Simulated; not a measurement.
# Zn: stress in a strained cell

Zn is deformed so: equal xx and yy strain of +2 %. What stress and forces result, by LAPW, PAW and all-electron datasets made for the crystal?

Program: an electronic-structure code. Level of theory: DFT PBEsol, scalar-relativistic. These are calculated values, not measurements.

### 1 The starting structure

Symmetry: P6_3/mmc, No. 194, hexagonal system. Conventional cell: a = 2.665 Å, b = 2.665 Å, c = 4.947 Å, α = 90.00°, β = 90.00°, γ = 120.00°. Zn (site symmetry -6m2) is surrounded by 12 Zn at 2.66 to 2.91 Å.

Structure file:

```cif
data_structure
_symmetry_space_group_name_H-M 'P 1'
_symmetry_Int_Tables_number 1
_cell_length_a 2.6648
_cell_length_b 2.6648
_cell_length_c 4.9467
_cell_angle_alpha 90.000
_cell_angle_beta 90.000
_cell_angle_gamma 120.000
_cell_volume 30.42
loop_
_atom_site_label
_atom_site_type_symbol
_atom_site_fract_x
_atom_site_fract_y
_atom_site_fract_z
_atom_site_occupancy
Zn1 Zn 0.33333 0.66667 0.25000 1
Zn2 Zn 0.66667 0.33333 0.75000 1
```

Atoms are numbered in the order of the input: Zn1, Zn2.

### 2 The deformed structure

Space group P6_3/mmc before, P6_3/mmc after.

### 3 Full-potential LAPW

input.yaml reads:

```yaml
crystal:
  lattice:
    - [2.7180940143, 0.0, 0.0]
    - [-1.3590470071, 2.3539384662, 0.0]
    - [0.0, 0.0, 4.9467]
  atoms:
    - { symbol: Zn, position: [0.3333333333, 0.6666666667, 0.25] }
    - { symbol: Zn, position: [0.6666666667, 0.3333333333, 0.75] }
kpoints:
  mp_grid: { grid: [16, 16, 8] }
  band_path:
    path:
      - [0.0, 0.0, 0.0]
      - [0.5, 0.0, 0.0]
      - [0.3333333333, 0.3333333333, 0.0]
      - [0.0, 0.0, 0.0]
      - [0.0, 0.0, 0.5]
      - [0.5, 0.0, 0.5]
      - [0.3333333333, 0.3333333333, 0.5]
      - [0.0, 0.0, 0.5]
      - [0.5, 0.0, 0.5]
    npoints: 5
scf:
  occupations: { method: fermi_dirac, width: 0.03 }
hamiltonian:
  xc: pbesol
  pseudopotentials: { kind: all_electron, lapw: { basis_error: 0.00025 } }
output:
  forces: true
  stress: true
  eigenvalues: true
```

Command:

```sh
> dft run input.yaml --threads 1 --pin off --max-ram 3072MiB --backend cpu --events-out ev --progress --plain --runs-dir out
```

Output, cut to the lines that bear on the results:

```text
LAPW: plane waves up to 8.779 Å⁻¹, error target 2.5e-4 eV per atom; small_component_spin mean_spin; Zn in spheres of 1.359 Å, 20 of its electrons in bands, Dirac shells []
[...]
Pseudopotentials: kind: all_electron
Pseudopotential: Zn, LAPW, valence charge 20, Koelling and Harmon's equation, gaussian nucleus
Functional definition: PBEsol
[...]
Crystal: 2 atoms, lattice volume = 31.650 Å³
Basis set: ecut = 293.61939906742464 eV, 361 PW (Γ), exchange–correlation at level 2
Bands: 24, of which v1, the nominal top of the filled ones, is band 20 counted from 1 (19 counted from 0)
Symmetry: 24 space group operations
Space group: P63/mmc (ITA 194), of the structure as read, at distance tolerance 3.2e-5 Å
k-points: 150 of 2048
[...]
SCF iter   1: F=—  HF=-97669.982376 eV  |F-HF|=—  |Δ(HF+E_count)|=         —  Δρ=1.83e-2  dr2=6.40e-2  ethr=1.59e-4  ⟨swp⟩=3.0  Hψ=24152  notcnv=0
[...]
SCF iter   7: F=-97669.745719 eV  HF=-97669.745719 eV  |F-HF|=1.16e-10  |Δ(HF+E_count)|=   2.14e-8  Δρ=2.16e-7  dr2=8.27e-12  ethr=3.21e-12  ⟨swp⟩=3.0  Hψ=12184  notcnv=0
[...]
NSCF: frozen V_eff on 41 k-points
SCF converged after 7 iterations
Free energy (F): -97669.745719 eV
[...]
E sigma→0 (E₀):  -97669.745188 eV
Entropy (-TS):   -0.001062 eV (-0.531 meV/atom)
Fermi energy:    13.080851 eV
[...]
--- Forces (eV/Å), atoms counted from 1 ---
  atom   1  Zn     0.00000000     0.00000000     0.00000000
  atom   2  Zn    -0.00000000    -0.00000000     0.00000000
[...]
--- Stress (GPa, compression-positive) ---
       -9.000460       0.000000       0.000000
        0.000000      -9.000460       0.000000
        0.000000       0.000000      -5.677659
  P = ⅓ Tr σ = -7.8929 GPa (-78.929 kbar)
--- Band table (eV; the first three rows and the last of 150) ---
  k-point 0: bands = ["-113.0829", "-113.0821", "-67.4089", "-67.3977", "-67.3871", "-67.3871", "-67.3857", "-67.3857", "2.9173", "4.6675", "5.3132", "5.5033", "5.5033", "5.5543", "5.5543", "5.8340", "5.8340", "6.0487", "6.0487", "9.6502", "10.1848", "26.8438", "29.4375", "29.4375"]
[...]
```

Wall time 40 s (1 thread of Arm Neoverse V1, shared host); peak memory 0.52 GiB.

Result: pressure -7.89 GPa; no gap.

### 4 PAW on the default files

input.yaml reads:

```yaml
crystal:
  lattice:
    - [2.7180940143, 0.0, 0.0]
    - [-1.3590470071, 2.3539384662, 0.0]
    - [0.0, 0.0, 4.9467]
  atoms:
    - { symbol: Zn, position: [0.3333333333, 0.6666666667, 0.25] }
    - { symbol: Zn, position: [0.6666666667, 0.3333333333, 0.75] }
kpoints:
  mp_grid: { grid: [16, 16, 8] }
scf:
  occupations: { method: fermi_dirac, width: 0.03 }
hamiltonian:
  xc: pbesol
  pseudopotentials: { kind: paw }
output:
  forces: true
  stress: true
  eigenvalues: true
  efg: { contact_densities: true }
```

Command:

```sh
> dft run input.yaml --threads 1 --pin off --max-ram 3072MiB --backend cpu --events-out ev --progress --plain --runs-dir out
```

Output, cut to the lines that bear on the results:

```text
[...]
Pseudopotentials: kind: paw
Pseudopotential: Zn, paw, valence charge 12, recommended cutoff 420 eV (normal)
[... 1 set-up line as earlier in the session ...]
[...]
Crystal: 2 atoms, lattice volume = 31.650 Å³
Basis set: ecut = 420 eV, 635 PW (Γ), exchange–correlation on 40×40×72 points (8 copies of the dense FFT grid, shifted against one another)
Bands: 16, of which v1, the nominal top of the filled ones, is band 12 counted from 1 (11 counted from 0)
[... 2 set-up lines as earlier in the session ...]
k-points: 150 of 2048
[...]
SCF iter   1: F=—  HF=-6561.729322 eV  |F-HF|=—  |Δ(HF+E_count)|=         —  Δρ=4.05e-3  dr2=2.92e-3  ethr=1.77e-3  ⟨swp⟩=5.2  Hψ=11892  notcnv=0
[...]
--- Forces (eV/Å), atoms counted from 1 ---
  atom   1  Zn    -0.00000000     0.00000000     0.00000000
  atom   2  Zn     0.00000000    -0.00000000     0.00000000
[...]
--- Stress (GPa, compression-positive) ---
       -9.019474       0.000000       0.000000
        0.000000      -9.019474       0.000000
        0.000000       0.000000      -5.666888
  P = ⅓ Tr σ = -7.9019 GPa (-79.019 kbar)
--- PAW observables at the nuclei: V_zz in 10²¹ V/m², potentials from the cell's mean, atoms counted from 1 ---
  atom   1  Zn V_zz =    +2.772409   η = 0.0000   by run symmetry: allowed
            electrostatic potential = -3945.550676 V   contact ρ = 166280.481845 e/Å³
  atom   2  Zn V_zz =    +2.772409   η = 0.0000   by run symmetry: allowed
            electrostatic potential = -3945.550676 V   contact ρ = 166280.481845 e/Å³
--- Band table (eV; the first three rows and the last of 150) ---
  k-point 0: bands = ["0.1886", "1.9307", "2.5732", "2.7635", "2.7635", "2.8144", "2.8144", "3.0934", "3.0934", "3.3078", "3.3078", "6.9196", "7.4547", "24.1060", "26.7027", "26.7027"]
[...]
```

It took 5 s on 1 thread of Arm Neoverse V1, shared host; peak memory 0.36 GiB.

This run gives: pressure -7.90 GPa; no gap; Vzz Zn1 2.77 (η = 0.00) (10²¹ V/m²).

### 5 All-electron PAW on datasets made for the crystal

Changes to input.yaml since step 4:

```diff
@@ -14,3 +14,3 @@
   xc: pbesol
-  pseudopotentials: { kind: paw }
+  pseudopotentials: { kind: all_electron, datasets: crystal }
 output:
```

Command:

```sh
> dft run input.yaml --threads 1 --pin off --max-ram 3072MiB --backend cpu --events-out ev --progress --plain --runs-dir out
```

Output, cut to the lines that bear on the results:

```text
[...]
[... 1 set-up line as earlier in the session ...]
Pseudopotential: Zn, paw, valence charge 12, recommended cutoff 260 eV (normal), Koelling and Harmon's equation, gaussian nucleus
[... 1 set-up line as earlier in the session ...]
[...]
Crystal: 2 atoms, lattice volume = 31.650 Å³
Basis set: ecut = 260 eV, 313 PW (Γ), exchange–correlation on 30×30×54 points (8 copies of the dense FFT grid, shifted against one another)
Bands: 16, of which v1, the nominal top of the filled ones, is band 12 counted from 1 (11 counted from 0)
[... 2 set-up lines as earlier in the session ...]
k-points: 150 of 2048
[...]
SCF iter   1: F=—  HF=-97669.866908 eV  |F-HF|=—  |Δ(HF+E_count)|=         —  Δρ=4.03e-2  dr2=5.41e-1  ethr=2.45e-3  ⟨swp⟩=3.1  Hψ=12752  notcnv=0
[...]
--- Forces (eV/Å), atoms counted from 1 ---
  atom   1  Zn    -0.00000000     0.00000000     0.00000000
  atom   2  Zn     0.00000000    -0.00000000     0.00000000
[...]
--- Stress (GPa, compression-positive) ---
       -8.993702       0.000000       0.000000
        0.000000      -8.993702       0.000000
        0.000000       0.000000      -5.675512
  P = ⅓ Tr σ = -7.8876 GPa (-78.876 kbar)
--- PAW observables at the nuclei: V_zz in 10²¹ V/m², potentials from the cell's mean, atoms counted from 1 ---
  atom   1  Zn V_zz =    +2.775119   η = 0.0000   by run symmetry: allowed
            electrostatic potential = -3943.993140 V   contact ρ = 166350.410006 e/Å³
  atom   2  Zn V_zz =    +2.775119   η = 0.0000   by run symmetry: allowed
            electrostatic potential = -3943.993140 V   contact ρ = 166350.410006 e/Å³
--- Band table (eV; the first three rows and the last of 150) ---
  k-point 0: bands = ["2.9173", "4.6676", "5.3134", "5.5034", "5.5034", "5.5544", "5.5544", "5.8341", "5.8341", "6.0488", "6.0488", "9.6502", "10.1848", "26.8438", "29.4376"]
[...]
```

Wall time 13 s (1 thread of Arm Neoverse V1, shared host); peak memory 0.43 GiB.

In short: pressure -7.89 GPa; no gap; Vzz Zn1 2.78 (η = 0.00) (10²¹ V/m²).

### 6 Side by side

Stress (GPa, compression positive):

```csv
method,xx,yy,zz,yz,xz,xy
LAPW,-9.00,-9.00,-5.68,0.00,0.00,0.00
PAW,-9.02,-9.02,-5.67,0.00,0.00,0.00
crystal datasets,-8.99,-8.99,-5.68,0.00,0.00,0.00
```

```
          method  pressure (GPa)  Vzz Zn1 (10²¹ V/m²)  SCF cycles, all passes
            LAPW           -7.89                    –                       7
             PAW           -7.90                 2.77                       6
crystal datasets           -7.89                 2.78                       8
```

### 7 What came out

| quantity | value |
| --- | --- |
| pressure | LAPW -7.89, PAW -7.90, crystal datasets -7.89 GPa |
| largest shear or deviatoric stress (LAPW) | 2.22 GPa |

**Reading.** The largest part of the stress beyond the pressure is 2.22 GPa in size, in the zz component; the atoms are carried along and not relaxed. No run of the undeformed cell stands beside it, so the pressure holds what the given cell had before the change. PAW: stress within 0.02 GPa of LAPW. Crystal datasets: stress within 0.01 GPa of LAPW.
